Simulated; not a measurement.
# GaN₂H+ (quartet): one geometry, many settings

Aim: run GaN₂H+ (quartet) at one geometry under a spread of methods and options, and see what each costs and gives.

Computed with an electronic-structure code, Gaussian basis. Level: the settings change from run to run.

34 further runs of the same task are left out: 4 for a known fault of the program, 11 that didn't finish, 19 set aside as unsound or not needed.

## Step 1: What is computed

The geometry is a PBE0/def2-TZVP stationary point (not a proven minimum) of the parent state, kept for this charge and spin. No spin-orbit coupling is included. The filled d shell of Ga may be among the frozen orbitals whatever the setting's name suggests; the logs give the count.

4 atoms, charge 1, spin multiplicity 4.

Atoms are counted from 1 here; the program's logs count them from 0.

Bond lengths: Ga1–N2 1.931 Å, N2–N3 1.221 Å, N3–H4 1.025 Å. Angles: Ga1–N2–N3 159.6°, N2–N3–H4 120.5°.

## Step 2: HF/cc-pVDZ

The input, in.yaml:

```yaml
crystal:
  periodic: [false, false, false]
  atoms:
    - {symbol: Ga, position_ang: [0.000012, -0.128408, 2.216041]}
    - {symbol: N, position_ang: [0.000052, 0.027110, 0.291499]}
    - {symbol: N, position_ang: [0.000009, -0.304058, -0.883846]}
    - {symbol: H, position_ang: [-0.000074, 0.405356, -1.623694]}
basis:
  gaussian: {orbitals: cc-pVDZ}
total_charge: 1
magnetization: {spin_polarized: false, initial_magnetization: 3}
hamiltonian: {xc: hf}
output: {orbitals: {seedname: orbitals}}
```

Run with:

```console
$ dft run in.yaml --threads 1 --pin off --events-out ev --progress --plain --max-ram 2393MiB
```

The log of the run:

```text
Functional definition: HF
  name "HF"
  cite "Fock, Z. Phys. 61, 126 (1930) doi:10.1007/BF01340294"
  parent pbe
  exchange = exact_x
  correlation = 0
642 factors; integrals over basis functions are off by at most 1.5e-3 eV
mean field evaluation 1: about -55295.3197 eV, gradient 4.2e1 eV
mean field evaluation 2: about -55295.4699 eV, gradient 4.1e1 eV
mean field evaluation 4: about -55300.8854 eV, gradient 1.3e1 eV
mean field evaluation 8: about -55301.8105 eV, gradient 8.2e-1 eV
mean field evaluation 16: about -55301.8398 eV, gradient 2.4e-1 eV
mean field evaluation 32: about -55301.9220 eV, gradient 1.3e-5 eV
mean field evaluation 64: about -55301.8008 eV, gradient 6.9e-1 eV
mean field evaluation 96: about -55301.8323 eV, gradient 2.0e-1 eV
mean field evaluation 128: about -55299.1409 eV, gradient 8.0e-1 eV
mean field evaluation 160: about -55295.7211 eV, gradient 2.6e1 eV
mean field evaluation 192: about -55299.2928 eV, gradient 5.7e-1 eV
mean field evaluation 224: about -55301.8535 eV, gradient 2.8e-1 eV
mean field -55301.92200940 eV, -2032.3081488563 hartree, gradient 1.3e-5 eV, S^2 3.750000; 3 other end points of the search recorded, 0 dependent functions left out
reference -55301.92200940 eV, -2032.3081488563 hartree; 24, 21 occupied and 36, 39 virtual orbitals, 642 factors
Total energy: -55301.92200940 eV, -2032.3081488563 hartree
```

Wall time 2.6 s (1 thread of Arm Neoverse V2, shared host).

## Step 3: HF/6-31G*

Edit in.yaml of step 2 so:

```diff
@@ -8,3 +8,3 @@
 basis:
-  gaussian: {orbitals: cc-pVDZ}
+  gaussian: {orbitals: "6-31G*"}
 total_charge: 1
@@ -12,2 +12,3 @@
 hamiltonian: {xc: hf}
-output: {orbitals: {seedname: orbitals}}
+scf: {lower_state_search: off}
+output: {forces: true, orbitals: {seedname: orbitals}}
```

The command is unchanged.

The log of the run, shortened:

```text
Functional definition: HF
  name "HF"
  cite "Fock, Z. Phys. 61, 126 (1930) doi:10.1007/BF01340294"
  parent pbe
[...]
619 factors; integrals over basis functions are off by at most 8.6e-4 eV
[...]
mean field -55294.79745155 eV, -2032.0463261844 hartree, gradient 1.5e-6 eV, S^2 3.750000; 0 other end points of the search recorded, 0 dependent functions left out
[...]
reference -55294.79745155 eV, -2032.0463261844 hartree; 24, 21 occupied and 43, 46 virtual orbitals, 619 factors
Total energy: -55294.79745155 eV, -2032.0463261844 hartree
Atom 0 at     0.000012    -0.128408     2.216041 Å, force     0.000072     0.024651    -0.267473 eV/Å
Atom 1 at     0.000052     0.027110     0.291499 Å, force    -0.000385    -1.579509    -5.889325 eV/Å
Atom 2 at     0.000009    -0.304058    -0.883846 Å, force     0.000241     1.602678     5.800640 eV/Å
Atom 3 at    -0.000074     0.405356    -1.623694 Å, force     0.000072    -0.047820     0.356157 eV/Å
Dipole moment:    -0.000045     0.232260    -0.170794 e Å
Checks for a lower state left out: stability, starts, cluster_reference, orbital_swaps, neighbouring_geometries, increment
```

It took 1.1 s on 1 thread of Arm Neoverse V2, shared host.

## Step 4: MP2 on ROHF/cc-pVDZ

Edit in.yaml of step 3 so:

```diff
@@ -8,7 +8,5 @@
 basis:
-  gaussian: {orbitals: "6-31G*"}
+  gaussian: {orbitals: cc-pVDZ}
 total_charge: 1
 magnetization: {spin_polarized: false, initial_magnetization: 3}
-hamiltonian: {xc: hf}
-scf: {lower_state_search: off}
-output: {forces: true, orbitals: {seedname: orbitals}}
+correlation: {method: mp2, electrons: outside_noble_gas}
```

The command is unchanged.

The log of the run, shortened:

```text
Functional definition: HF
  name "HF"
  cite "Fock, Z. Phys. 61, 126 (1930) doi:10.1007/BF01340294"
  parent pbe
[...]
642 factors; integrals over basis functions are off by at most 1.5e-3 eV
[...]
mean field -55301.92200940 eV, -2032.3081488563 hartree, gradient 1.6e-6 eV, S^2 3.750000; 10 other end points of the search recorded, 0 dependent functions left out
[...]
16 core orbitals not correlated, not the lowest: weight in the atoms' cores, before any rotation towards them, 0.971 or more for the frozen orbitals, at most 0.031 for the correlated occupied ones
reference -55301.92200940 eV, -2032.3081488563 hartree; 8, 5 occupied and 36, 39 virtual orbitals, 642 factors
second order -9.39518373 eV of doubles, -0.13152661 eV of singles
Total energy: -55311.44871973 eV, -2032.6582490037 hartree
```

Wall time 10 s (1 thread of Arm Neoverse V2, shared host).

## Step 5: CASSCF(3,6)/STO-3G

Edit in.yaml of step 4 so:

```diff
@@ -8,5 +8,6 @@
 basis:
-  gaussian: {orbitals: cc-pVDZ}
+  gaussian: {orbitals: STO-3G}
 total_charge: 1
 magnetization: {spin_polarized: false, initial_magnetization: 3}
-correlation: {method: mp2, electrons: outside_noble_gas}
+correlation: {active_space: {window: {electrons: 3, orbitals: 6}}}
+output: {forces: true}
```

Launched as before.

The log of the run, shortened:

```text
Functional definition: HF
  name "HF"
  cite "Fock, Z. Phys. 61, 126 (1930) doi:10.1007/BF01340294"
  parent pbe
[...]
324 factors; integrals over basis functions are off by at most 4.4e-5 eV
[...]
mean field -54661.30002367 eV, -2008.7657251100 hartree, gradient 1.1e-6 eV, S^2 3.750000; 12 other end points of the search recorded, 0 dependent functions left out
reference -54661.30002367 eV, -2008.7657251100 hartree; 24, 21 occupied and 5, 8 virtual orbitals, 324 factors
state -54661.41400067 eV, -2008.7699136877 hartree
[...]
Total energy: -54661.41400067 eV, -2008.7699136877 hartree
Atom 0 at     0.000012    -0.128408     2.216041 Å, force     0.000081     0.010570    -0.397187 eV/Å
Atom 1 at     0.000052     0.027110     0.291499 Å, force    -0.000211    -0.479894    -1.031969 eV/Å
Atom 2 at     0.000009    -0.304058    -0.883846 Å, force     0.000253    -1.012647     3.143520 eV/Å
Atom 3 at    -0.000074     0.405356    -1.623694 Å, force    -0.000124     1.481971    -1.714363 eV/Å
Dipole moment:    -0.000025     0.268758    -0.752792 e Å
```

Wall time 2.8 s (1 thread of Arm Neoverse V2, shared host).

From the report: 20 determinants; active occupations 1.00, 0.97, 0.97, 0.03, 0.03, 0.00.

## Step 6: CCSD/6-31G

Edit in.yaml of step 5 so:

```diff
@@ -8,6 +8,7 @@
 basis:
-  gaussian: {orbitals: STO-3G}
+  gaussian: {orbitals: 6-31G}
 total_charge: 1
 magnetization: {spin_polarized: false, initial_magnetization: 3}
-correlation: {active_space: {window: {electrons: 3, orbitals: 6}}}
-output: {forces: true}
+hamiltonian: {xc: {name: r2SCAN}}
+correlation: {method: ccsd, electrons: all, diis_vectors: 2}
+scf: {lower_state_search: off}
```

Launched as before.

The log of the run, shortened:

```text
Functional definition: r2SCAN
  name "r2SCAN"
  cite "Furness, Kaplan, Ning, Perdew & Sun, J. Phys. Chem. Lett. 11, 8208 (2020) doi:10.1021/acs.jpclett.0c02405"
  cite "Furness, Kaplan, Ning, Perdew & Sun, J. Phys. Chem. Lett. 11, 9248 (2020) doi:10.1021/acs.jpclett.0c03077"
  parent r2scan
[...]
551 factors; integrals over basis functions are off by at most 4.6e-4 eV
[...]
mean field -55350.14823592 eV, -2034.0804299922 hartree, gradient 2.2e-6 eV, S^2 3.750000; 0 other end points of the search recorded, 0 dependent functions left out
reference -55291.91350355 eV, -2031.9403430502 hartree; 24, 21 occupied and 25, 28 virtual orbitals, 551 factors
second order -13.48232565 eV of doubles, -0.62026326 eV of singles
cycle   1  -12.15646611 eV  change     1.7e0 eV  update   1.4e-1
[...]
cycle  18  -12.85099949 eV  change   -2.9e-5 eV  update   2.9e-5
WARN: these amplitudes may be one of several solutions (largest doubles amplitude 0.09, level shift 0.62 eV)
Total energy: -55304.76450303 eV, -2032.4126085707 hartree
Checks for a lower state left out: stability, starts, cluster_reference, orbital_swaps, neighbouring_geometries, increment
```

Run time: 9 s. Hardware: 1 thread of Arm Neoverse V2, shared host.

From the report: correlation -12.8510 eV; T1 0.017; largest double amplitude 0.09. The orbitals are Kohn-Sham ones, so correlation energy and T1 don't compare with those on Hartree-Fock orbitals. The report flags that the cluster equations may have other roots.

## Step 7: NEVPT2(7,6)/STO-3G

Edit in.yaml of step 6 so:

```diff
@@ -8,7 +8,6 @@
 basis:
-  gaussian: {orbitals: 6-31G}
+  gaussian: {orbitals: STO-3G}
 total_charge: 1
 magnetization: {spin_polarized: false, initial_magnetization: 3}
-hamiltonian: {xc: {name: r2SCAN}}
-correlation: {method: ccsd, electrons: all, diis_vectors: 2}
-scf: {lower_state_search: off}
+correlation: {method: sc_nevpt2, electrons: outside_noble_gas, active_space: {window: {electrons: 7, orbitals: 6}}}
+accuracy: high
```

Same command.

The log of the run, shortened:

```text
Functional definition: HF
  name "HF"
  cite "Fock, Z. Phys. 61, 126 (1930) doi:10.1007/BF01340294"
  parent pbe
[...]
424 factors; integrals over basis functions are off by at most 3.6e-9 eV
[...]
mean field -54661.30017948 eV, -2008.7657308359 hartree, gradient 3.1e-8 eV, S^2 3.750000; 11 other end points of the search recorded, 0 dependent functions left out
reference -54661.30017948 eV, -2008.7657308359 hartree; 24, 21 occupied and 5, 8 virtual orbitals, 424 factors
state -54663.36134559 eV, -2008.8414772934 hartree
state -54663.36134559 eV, -2008.8414772934 hartree; corrected -54665.74359281 eV, -2008.9290232639 hartree
Total energy: -54665.74359281 eV, -2008.9290232639 hartree
```

Run time: 2.1 s. Hardware: 1 thread of Arm Neoverse V2, shared host.

From the report: 90 determinants; active occupations 1.97, 1.89, 1.03, 1.00, 1.00, 0.11.

## Step 8: CCSD(T)/cc-pVDZ

The input, in.yaml:

```yaml
crystal:
  periodic: [false, false, false]
  atoms:
    - {symbol: Ga, position_ang: [0.000012, -0.128408, 2.216041]}
    - {symbol: N, position_ang: [0.000052, 0.027110, 0.291499]}
    - {symbol: N, position_ang: [0.000009, -0.304058, -0.883846]}
    - {symbol: H, position_ang: [-0.000074, 0.405356, -1.623694]}
basis:
  gaussian: {orbitals: cc-pVDZ}
total_charge: 1
magnetization: {spin_polarized: true, initial_magnetization: 3}
hamiltonian: {xc: {name: PBE}}
correlation: {method: ccsd_t, electrons: outside_noble_gas}
```

Same command.

The log of the run, shortened:

```text
Functional definition: PBE
  name "PBE"
  cite "Perdew, Burke & Ernzerhof, Phys. Rev. Lett. 77, 3865 (1996) doi:10.1103/PhysRevLett.77.3865"
  parent pbe
[...]
642 factors; integrals over basis functions are off by at most 1.5e-3 eV
[...]
mean field -55350.67045024 eV, -2034.0996210145 hartree, gradient 4.9e-6 eV, S^2 3.753127; 3 other end points of the search recorded, 0 dependent functions left out
16 core orbitals not correlated, not the lowest: weight in the atoms' cores, before any rotation towards them, 0.690 or more for the frozen orbitals, at most 0.331 for the correlated occupied ones
reference -55300.93903726 eV, -2032.2720252965 hartree; 8, 5 occupied and 36, 39 virtual orbitals, 642 factors
second order -10.39825880 eV of doubles, -0.63295714 eV of singles
cycle   1  -9.89422585 eV  change     1.0e0 eV  update   1.5e-1
[...]
cycle  14  -10.49794491 eV  change   -2.7e-6 eV  update   1.3e-5
perturbative correction -0.51399572 eV, -0.0188889944 hartree
WARN: these amplitudes may be one of several solutions (largest doubles amplitude 0.08, level shift 0.30 eV)
Total energy: -55311.95097789 eV, -2032.6767066504 hartree
```

It took 4.5 s on 1 thread of Arm Neoverse V2, shared host.

From the report: ⟨S²⟩ of the determinant 3.753 (pure quartet: 3.75); correlation -11.0119 eV; T1 0.034; largest double amplitude 0.08. The orbitals are Kohn-Sham ones, so correlation energy and T1 don't compare with those on Hartree-Fock orbitals. The report flags that the cluster equations may have other roots.

## Step 9: MRCISD+Q(relaxed)(3,6)/STO-3G

The input, in.yaml:

```yaml
crystal:
  periodic: [false, false, false]
  atoms:
    - {symbol: Ga, position_ang: [0.000012, -0.128408, 2.216041]}
    - {symbol: N, position_ang: [0.000052, 0.027110, 0.291499]}
    - {symbol: N, position_ang: [0.000009, -0.304058, -0.883846]}
    - {symbol: H, position_ang: [-0.000074, 0.405356, -1.623694]}
basis:
  gaussian: {orbitals: STO-3G}
total_charge: 1
magnetization: {spin_polarized: false, initial_magnetization: 3}
correlation: {method: fic_mrcisd_q_relaxed, electrons: all, active_space: {window: {electrons: 3, orbitals: 6}}}
```

The command is unchanged.

The log of the run, shortened:

```text
Functional definition: HF
  name "HF"
  cite "Fock, Z. Phys. 61, 126 (1930) doi:10.1007/BF01340294"
  parent pbe
[...]
324 factors; integrals over basis functions are off by at most 4.4e-5 eV
[...]
mean field -54661.30002367 eV, -2008.7657251100 hartree, gradient 1.1e-6 eV, S^2 3.750000; 12 other end points of the search recorded, 0 dependent functions left out
reference -54661.30002367 eV, -2008.7657251100 hartree; 24, 21 occupied and 5, 8 virtual orbitals, 324 factors
state -54661.41400067 eV, -2008.7699136877 hartree
contracted CI cycle   1: correlation 0.00000000 eV, 0.0000000000 hartree, residual 1.60e1 eV
contracted CI cycle   2: correlation -4.19596866 eV, -0.1541990041 hartree, residual 4.12e0 eV
contracted CI cycle   3: correlation -4.61307302 eV, -0.1695273065 hartree, residual 1.69e0 eV
contracted CI cycle   4: correlation -4.68587447 eV, -0.1722027106 hartree, residual 7.00e-1 eV
contracted CI cycle   5: correlation -4.69742488 eV, -0.1726271805 hartree, residual 2.86e-1 eV
contracted CI cycle   6: correlation -4.69954819 eV, -0.1727052105 hartree, residual 1.33e-1 eV
contracted CI cycle   7: correlation -4.70005446 eV, -0.1727238158 hartree, residual 6.96e-2 eV
contracted CI cycle   8: correlation -4.70019768 eV, -0.1727290787 hartree, residual 4.30e-2 eV
contracted CI cycle   9: correlation -4.70026341 eV, -0.1727314942 hartree, residual 3.06e-2 eV
contracted CI cycle  10: correlation -4.70029529 eV, -0.1727326658 hartree, residual 1.90e-2 eV
contracted CI cycle  11: correlation -4.70030652 eV, -0.1727330787 hartree, residual 9.36e-3 eV
contracted CI cycle  12: correlation -4.70030881 eV, -0.1727331627 hartree, residual 4.47e-3 eV
contracted CI cycle  13: correlation -4.70030934 eV, -0.1727331824 hartree, residual 2.45e-3 eV
state -54661.41400067 eV, -2008.7699136877 hartree; corrected -54666.69595802 eV, -2008.9640220399 hartree
WARN: 1 active orbitals are nearly empty or full. The corrections depend on them more than the energy does, and are more stable in an active space without them
Total energy: -54666.69595802 eV, -2008.9640220399 hartree
```

Run time: 3.1 s. Hardware: 1 thread of Arm Neoverse V2, shared host.

From the report: 20 determinants; active occupations 1.00, 0.97, 0.97, 0.03, 0.03, 0.00. The report marks this result as in doubt.

## Step 10: CCSDT on UHF/6-31G

The input, in.yaml:

```yaml
crystal:
  periodic: [false, false, false]
  atoms:
    - {symbol: Ga, position_ang: [0.000012, -0.128408, 2.216041]}
    - {symbol: N, position_ang: [0.000052, 0.027110, 0.291499]}
    - {symbol: N, position_ang: [0.000009, -0.304058, -0.883846]}
    - {symbol: H, position_ang: [-0.000074, 0.405356, -1.623694]}
basis:
  gaussian: {orbitals: 6-31G}
total_charge: 1
magnetization: {spin_polarized: true, initial_magnetization: 3}
correlation: {method: ccsdt, electrons: outside_noble_gas}
accuracy: high
```

Launched as before.

The log of the run, shortened:

```text
Functional definition: HF
  name "HF"
  cite "Fock, Z. Phys. 61, 126 (1930) doi:10.1007/BF01340294"
  parent pbe
[...]
934 factors; integrals over basis functions are off by at most 1.6e-8 eV
[...]
mean field -55292.88149686 eV, -2031.9759161483 hartree, gradient 2.8e-8 eV, S^2 3.854262; 14 other end points of the search recorded, 0 dependent functions left out
determinant -55292.88149686 eV, -2031.9759161483 hartree, with singles and doubles -55299.54432703 eV, -2032.2207706408 hartree
determinant -55292.13379368 eV, -2031.9484385633 hartree, with singles and doubles -55298.29874858 eV, -2032.1749964772 hartree
determinant -55290.09050237 eV, -2031.8733489929 hartree, with singles and doubles -55296.56888542 eV, -2032.1114251788 hartree
determinant -55290.07198031 eV, -2031.8726683197 hartree, with singles and doubles -55297.07672320 eV, -2032.1300878728 hartree
16 core orbitals not correlated, not the lowest: weight in the atoms' cores, before any rotation towards them, 0.985 or more for the frozen orbitals, at most 0.016 for the correlated occupied ones
reference -55292.88149686 eV, -2031.9759161483 hartree; 8, 5 occupied and 25, 28 virtual orbitals, 934 factors
second order -6.11935616 eV of doubles, -0.00000000 eV of singles
cycle   1  -6.06127020 eV  change    5.8e-2 eV  update   1.2e-1
[...]
cycle  37  -6.95545217 eV  change    1.1e-9 eV  update  4.4e-10
Total energy: -55299.83694903 eV, -2032.2315243010 hartree
```

Run time: 50 s. Hardware: 1 thread of Arm Neoverse V2, shared host; peak memory 0.33 GiB.

From the report: ⟨S²⟩ of the determinant 3.854 (pure quartet: 3.75); correlation -6.9555 eV; T1 0.049; largest double amplitude 0.13.

## Step 11: All runs side by side

 † marks a result that the program doubts.

```tsv
level	correlated	functions	energy (eV)	time
HF/cc-pVDZ		60	-55301.9220	2.6 s
HF/6-31G*		67	-55294.7975	1.1 s
MP2 on ROHF/cc-pVDZ	outside noble gas	60	-55311.4487	10 s
CASSCF(3,6)/STO-3G		29	-54661.4140	2.8 s
CCSD/6-31G (on r2SCAN orbitals) †	all	49	-55304.7645	9 s
NEVPT2(7,6)/STO-3G	outside noble gas	29	-54665.7436	2.1 s
CCSD(T)/cc-pVDZ (on PBE orbitals) †	outside noble gas	60	-55311.9510	4.5 s
MRCISD+Q(relaxed)(3,6)/STO-3G †	all	29	-54666.6960	3.1 s
CCSDT on UHF/6-31G	outside noble gas	49	-55299.8369	50 s
```

## Step 12: Summary of results

| quantity | value |
| --- | --- |
| runs | 9 |
| quickest | HF/6-31G*, 1.1 s |
| slowest | CCSDT on UHF/6-31G, 50 s |

In words: Total energies in different bases, with other cores or another treatment of relativity can't be set against each other. CCSDT on UHF/6-31G took 48 times as long as HF/6-31G*; the jobs differ in more than the method.
